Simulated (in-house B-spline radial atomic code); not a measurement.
# Cf¹¹⁺: binding energies from hole states, part 2 of 2

Aim: binding energies of the shells of Cf¹¹⁺, from runs with electrons taken out, set against the orbital energies of the parent.

Calculated with an in-house B-spline radial atomic code; Dirac-Coulomb Hartree-Fock. Aim: binding energies of the shells of Cf¹¹⁺, from runs with electrons taken out, set against the orbital energies of the parent. Earlier steps stand in the parts before.

## 6. The 4d3/2 hole

The run's settings:

```ini
Z = 98
electrons = 86.0
configuration = 1s2 2s2 2p6 3s2 3p6 3d10 4s2 4p6 4d-3 4d+6 4f14 5s2 5p6 5d10 5f5 6s2 6p2
hamiltonian = dirac
method = hf
spin_polarised = False
nucleus = fermi
rms_radius = 5.843482606682491
mass_number = 251
atomic_mass = 251.079587171
speed_of_light = 137.035999084
```

Results of the run:

```text
status: converged
scf [iteration, energy, orbital gradient]:
  - [1, -32940.4847149, 2.24]
  - [2, -32975.2112839, 0.841]
  - [3, -32982.8068896, 0.214]
  - [4, -32983.3737601, 0.0764]
  - [5, -32983.4248645, 0.0259]
  - [6, -32983.4324231, 0.00747]
  - [7, -32983.4329462, 0.000373]
  - [8, -32983.4329468, 3.76e-05]
  - [9, -32983.4329468, 9.47e-07]
energy [hartree]: {"total": -32983.4329468, "kinetic": 41854.8120138, "nuclear": -85781.0669449, "coulomb": 11451.5862468, "exact_exchange": -508.76426251}
breit [hartree]: {"gaunt": 52.96413, "retardation": -5.539723, "frequency_dependence": -1.368902}
qed [hartree]: {"self_energy": 44.8804, "uehling": -12.39338, "wichmann_kroll": 0.7059329}
recoil [hartree]: 0.03969487
total_with_corrections [hartree]: -32904.1447923
orbitals [hartree, bohr; first row names the columns]:
  - ["name", "occ", "eps", "<r>"]
  - ["1s1/2", 2.0, -5006.4075, 0.0124]
  - ["2s1/2", 2.0, -973.16881, 0.051143]
  - ["2p1/2", 2.0, -939.91693, 0.041061]
  - ["2p3/2", 4.0, -746.23735, 0.052105]
  - ["3s1/2", 2.0, -260.64176, 0.13344]
  - ["3p1/2", 2.0, -245.46747, 0.12497]
  - ["3p3/2", 4.0, -199.65848, 0.14465]
  - ["3d3/2", 4.0, -176.11, 0.12457]
  - ["3d5/2", 6.0, -167.31179, 0.13013]
  - ["4s1/2", 2.0, -76.890237, 0.28773]
  - ["4p1/2", 2.0, -69.69219, 0.28508]
  - ["4p3/2", 4.0, -57.343458, 0.32148]
  - ["4d3/2", 3.0, -46.274775, 0.31718]
  - ["4d5/2", 6.0, -44.03194, 0.32616]
  - ["4f5/2", 6.0, -29.318212, 0.30961]
  - ["4f7/2", 8.0, -28.841773, 0.31466]
  - ["5s1/2", 2.0, -24.206792, 0.58554]
  - ["5p1/2", 2.0, -21.199378, 0.60391]
  - ["5p3/2", 4.0, -17.928454, 0.67482]
  - ["5d3/2", 4.0, -13.349817, 0.72646]
  - ["5d5/2", 6.0, -12.854627, 0.75049]
  - ["5f5/2", 2.1429, -7.8309195, 0.89366]
  - ["5f7/2", 2.8571, -7.7482572, 0.90588]
  - ["6s1/2", 2.0, -9.125308, 1.158]
  - ["6p1/2", 0.66667, -8.1075612, 1.2257]
  - ["6p3/2", 1.3333, -7.2649481, 1.3545]
sum_r [bohr^k]: {"-1": 875.5637, "1": 34.43629, "2": 25.16079}
energy_minus_base [hartree]: 43.9965625
energy_minus_base_with_corrections [hartree]: 43.9315263
```

It took 2.5 s on 1 thread, shared host.

## 7. The 4d5/2 hole

The run's settings:

```ini
Z = 98
electrons = 86.0
configuration = 1s2 2s2 2p6 3s2 3p6 3d10 4s2 4p6 4d-4 4d+5 4f14 5s2 5p6 5d10 5f5 6s2 6p2
hamiltonian = dirac
method = hf
spin_polarised = False
nucleus = fermi
rms_radius = 5.843482606682491
mass_number = 251
atomic_mass = 251.079587171
speed_of_light = 137.035999084
```

Results of the run:

```text
status: converged
scf [iteration, energy, orbital gradient]:
  - [1, -32942.8018371, 2.25]
  - [2, -32977.4984413, 0.821]
  - [3, -32985.0401448, 0.218]
  - [4, -32985.6038321, 0.0764]
  - [5, -32985.6549415, 0.0257]
  - [6, -32985.662425, 0.0079]
  - [7, -32985.6629541, 0.000371]
  - [8, -32985.6629547, 3.79e-05]
  - [9, -32985.6629547, 9.33e-07]
energy [hartree]: {"total": -32985.6629547, "kinetic": 41861.676095, "nuclear": -85793.0681921, "coulomb": 11454.6670653, "exact_exchange": -508.937922905}
breit [hartree]: {"gaunt": 52.99743, "retardation": -5.540077, "frequency_dependence": -1.367135}
qed [hartree]: {"self_energy": 44.8749, "uehling": -12.39321, "wichmann_kroll": 0.7059237}
recoil [hartree]: 0.03968874
total_with_corrections [hartree]: -32906.3454258
orbitals [hartree, bohr; first row names the columns]:
  - ["name", "occ", "eps", "<r>"]
  - ["1s1/2", 2.0, -5006.2829, 0.0124]
  - ["2s1/2", 2.0, -973.07071, 0.051144]
  - ["2p1/2", 2.0, -939.8682, 0.041064]
  - ["2p3/2", 4.0, -746.10212, 0.052106]
  - ["3s1/2", 2.0, -260.58148, 0.13345]
  - ["3p1/2", 2.0, -245.42691, 0.12498]
  - ["3p3/2", 4.0, -199.58963, 0.14464]
  - ["3d3/2", 4.0, -176.13201, 0.12443]
  - ["3d5/2", 6.0, -167.19913, 0.13028]
  - ["4s1/2", 2.0, -76.861692, 0.28776]
  - ["4p1/2", 2.0, -69.894231, 0.28514]
  - ["4p3/2", 4.0, -57.211329, 0.3216]
  - ["4d3/2", 4.0, -46.282822, 0.31561]
  - ["4d5/2", 5.0, -43.986216, 0.32799]
  - ["4f5/2", 6.0, -29.426384, 0.30975]
  - ["4f7/2", 8.0, -28.716766, 0.31479]
  - ["5s1/2", 2.0, -24.201544, 0.58565]
  - ["5p1/2", 2.0, -21.21427, 0.60369]
  - ["5p3/2", 4.0, -17.918311, 0.6751]
  - ["5d3/2", 4.0, -13.372325, 0.72721]
  - ["5d5/2", 6.0, -12.837692, 0.74962]
  - ["5f5/2", 2.1429, -7.8337825, 0.8934]
  - ["5f7/2", 2.8571, -7.7437232, 0.90652]
  - ["6s1/2", 2.0, -9.1245597, 1.1581]
  - ["6p1/2", 0.66667, -8.1097723, 1.2255]
  - ["6p3/2", 1.3333, -7.263029, 1.3548]
sum_r [bohr^k]: {"-1": 875.6861, "1": 34.43359, "2": 25.16428}
energy_minus_base [hartree]: 41.7665546
energy_minus_base_with_corrections [hartree]: 41.7308928
```

Run time: 1.7 s. Hardware: 1 thread, shared host.

## 8. The 4f5/2 hole

The run's settings:

```ini
Z = 98
electrons = 86.0
configuration = 1s2 2s2 2p6 3s2 3p6 3d10 4s2 4p6 4d10 4f-5 4f+8 5s2 5p6 5d10 5f5 6s2 6p2
hamiltonian = dirac
method = hf
spin_polarised = False
nucleus = fermi
rms_radius = 5.843482606682491
mass_number = 251
atomic_mass = 251.079587171
speed_of_light = 137.035999084
```

Results of the run:

```text
status: converged
scf [iteration, energy, orbital gradient]:
  - [1, -32957.2644504, 2.25]
  - [2, -32992.1503818, 0.8]
  - [3, -32999.6970369, 0.215]
  - [4, -33000.2686721, 0.0765]
  - [5, -33000.3199261, 0.0259]
  - [6, -33000.3276885, 0.00709]
  - [7, -33000.32819, 0.000369]
  - [8, -33000.3281905, 3.49e-05]
  - [9, -33000.3281905, 9.65e-07]
energy [hartree]: {"total": -33000.3281905, "kinetic": 41876.4572284, "nuclear": -85821.2195381, "coulomb": 11454.3329439, "exact_exchange": -509.898824798}
breit [hartree]: {"gaunt": 53.04292, "retardation": -5.550705, "frequency_dependence": -1.368503}
qed [hartree]: {"self_energy": 44.87953, "uehling": -12.39276, "wichmann_kroll": 0.7058987}
recoil [hartree]: 0.03969034
total_with_corrections [hartree]: -32920.9721173
orbitals [hartree, bohr; first row names the columns]:
  - ["name", "occ", "eps", "<r>"]
  - ["1s1/2", 2.0, -5005.9899, 0.0124]
  - ["2s1/2", 2.0, -972.87569, 0.051149]
  - ["2p1/2", 2.0, -939.61978, 0.041067]
  - ["2p3/2", 4.0, -745.93352, 0.052115]
  - ["3s1/2", 2.0, -260.6478, 0.13347]
  - ["3p1/2", 2.0, -245.43778, 0.12499]
  - ["3p3/2", 4.0, -199.68099, 0.14469]
  - ["3d3/2", 4.0, -176.08646, 0.12443]
  - ["3d5/2", 6.0, -167.30665, 0.13019]
  - ["4s1/2", 2.0, -76.972088, 0.28768]
  - ["4p1/2", 2.0, -69.889207, 0.28505]
  - ["4p3/2", 4.0, -57.389551, 0.32139]
  - ["4d3/2", 4.0, -46.190856, 0.31558]
  - ["4d5/2", 6.0, -44.049201, 0.32607]
  - ["4f5/2", 5.0, -29.457661, 0.30911]
  - ["4f7/2", 8.0, -28.887205, 0.31433]
  - ["5s1/2", 2.0, -24.210267, 0.58545]
  - ["5p1/2", 2.0, -21.208, 0.60371]
  - ["5p3/2", 4.0, -17.92909, 0.67479]
  - ["5d3/2", 4.0, -13.363157, 0.72744]
  - ["5d5/2", 6.0, -12.853877, 0.75051]
  - ["5f5/2", 2.1429, -7.8219092, 0.89503]
  - ["5f7/2", 2.8571, -7.7518442, 0.90547]
  - ["6s1/2", 2.0, -9.1259841, 1.1579]
  - ["6p1/2", 0.66667, -8.109122, 1.2255]
  - ["6p3/2", 1.3333, -7.2651623, 1.3544]
sum_r [bohr^k]: {"-1": 875.9734, "1": 34.4362, "2": 25.1567}
energy_minus_base [hartree]: 27.1013187
energy_minus_base_with_corrections [hartree]: 27.1042013
```

Run time: 1.8 s. Hardware: 1 thread, shared host.

## 9. The 4f7/2 hole

The run's settings:

```ini
Z = 98
electrons = 86.0
configuration = 1s2 2s2 2p6 3s2 3p6 3d10 4s2 4p6 4d10 4f-6 4f+7 5s2 5p6 5d10 5f5 6s2 6p2
hamiltonian = dirac
method = hf
spin_polarised = False
nucleus = fermi
rms_radius = 5.843482606682491
mass_number = 251
atomic_mass = 251.079587171
speed_of_light = 137.035999084
```

Results of the run:

```text
status: converged
scf [iteration, energy, orbital gradient]:
  - [1, -32957.9076273, 2.25]
  - [2, -32992.7810917, 0.799]
  - [3, -33000.2959535, 0.215]
  - [4, -33000.865684, 0.0764]
  - [5, -33000.9169813, 0.0258]
  - [6, -33000.9246989, 0.00712]
  - [7, -33000.9252024, 0.000369]
  - [8, -33000.9252029, 3.5e-05]
  - [9, -33000.9252029, 9.58e-07]
energy [hartree]: {"total": -33000.9252029, "kinetic": 41878.1549996, "nuclear": -85824.8854305, "coulomb": 11455.754882, "exact_exchange": -509.949654088}
breit [hartree]: {"gaunt": 53.05819, "retardation": -5.550683, "frequency_dependence": -1.368182}
qed [hartree]: {"self_energy": 44.87725, "uehling": -12.3927, "wichmann_kroll": 0.7058953}
recoil [hartree]: 0.03968813
total_with_corrections [hartree]: -32921.5557423
orbitals [hartree, bohr; first row names the columns]:
  - ["name", "occ", "eps", "<r>"]
  - ["1s1/2", 2.0, -5005.9514, 0.0124]
  - ["2s1/2", 2.0, -972.83516, 0.051149]
  - ["2p1/2", 2.0, -939.58114, 0.041068]
  - ["2p3/2", 4.0, -745.89141, 0.052114]
  - ["3s1/2", 2.0, -260.61384, 0.13348]
  - ["3p1/2", 2.0, -245.44851, 0.12502]
  - ["3p3/2", 4.0, -199.61928, 0.14468]
  - ["3d3/2", 4.0, -176.14098, 0.12449]
  - ["3d5/2", 6.0, -167.20874, 0.13015]
  - ["4s1/2", 2.0, -76.959018, 0.2877]
  - ["4p1/2", 2.0, -69.956569, 0.28506]
  - ["4p3/2", 4.0, -57.344782, 0.32145]
  - ["4d3/2", 4.0, -46.323452, 0.31547]
  - ["4d5/2", 6.0, -43.947127, 0.32623]
  - ["4f5/2", 6.0, -29.495224, 0.30936]
  - ["4f7/2", 7.0, -28.839623, 0.3143]
  - ["5s1/2", 2.0, -24.20829, 0.5855]
  - ["5p1/2", 2.0, -21.216996, 0.60359]
  - ["5p3/2", 4.0, -17.924038, 0.67492]
  - ["5d3/2", 4.0, -13.373116, 0.72713]
  - ["5d5/2", 6.0, -12.845947, 0.75084]
  - ["5f5/2", 2.1429, -7.8381977, 0.89287]
  - ["5f7/2", 2.8571, -7.7385207, 0.90732]
  - ["6s1/2", 2.0, -9.125723, 1.158]
  - ["6p1/2", 0.66667, -8.1103017, 1.2254]
  - ["6p3/2", 1.3333, -7.2643123, 1.3546]
sum_r [bohr^k]: {"-1": 876.0108, "1": 34.43511, "2": 25.15866}
energy_minus_base [hartree]: 26.5043064
energy_minus_base_with_corrections [hartree]: 26.5205763
```

It took 1.6 s on 1 thread, shared host.

## 10. Binding energies

What follows sums up all 2 parts.

| hole | ΔSCF (eV) | with Breit, QED, recoil (eV) | −ε of the parent (eV) | −ε less ΔSCF (eV) |
| --- | --- | --- | --- | --- |
| 3d5/2 | 4458.04 | 4450.79 | 4491.81 | 33.76 |
| 4s | 2028.15 | 2020.84 | 2042.17 | 14.01 |
| 4p1/2 | 1836.57 | 1829.72 | 1850.84 | 14.27 |
| 4p3/2 | 1499.31 | 1496.20 | 1511.50 | 12.20 |
| 4d3/2 | 1197.21 | 1195.44 | 1209.82 | 12.61 |
| 4d5/2 | 1136.53 | 1135.56 | 1148.54 | 12.02 |
| 4f5/2 | 737.46 | 737.54 | 750.60 | 13.13 |
| 4f7/2 | 721.22 | 721.66 | 734.03 | 12.81 |

**Reading.** Every ΔSCF value lies below −ε, since the other electrons relax into the hole: by 33.8 eV for 3d5/2 and 12.81 eV for 4f7/2. The spin-orbit splitting of the 4f hole is 15.88 eV with those corrections. Two partly filled shells share a symmetry and can mix in the average, which may lower the energy, in these hole states: 4p1/2; 4p3/2; 4f5/2; 4f7/2. Values are for the free ion, measured from the vacuum level.
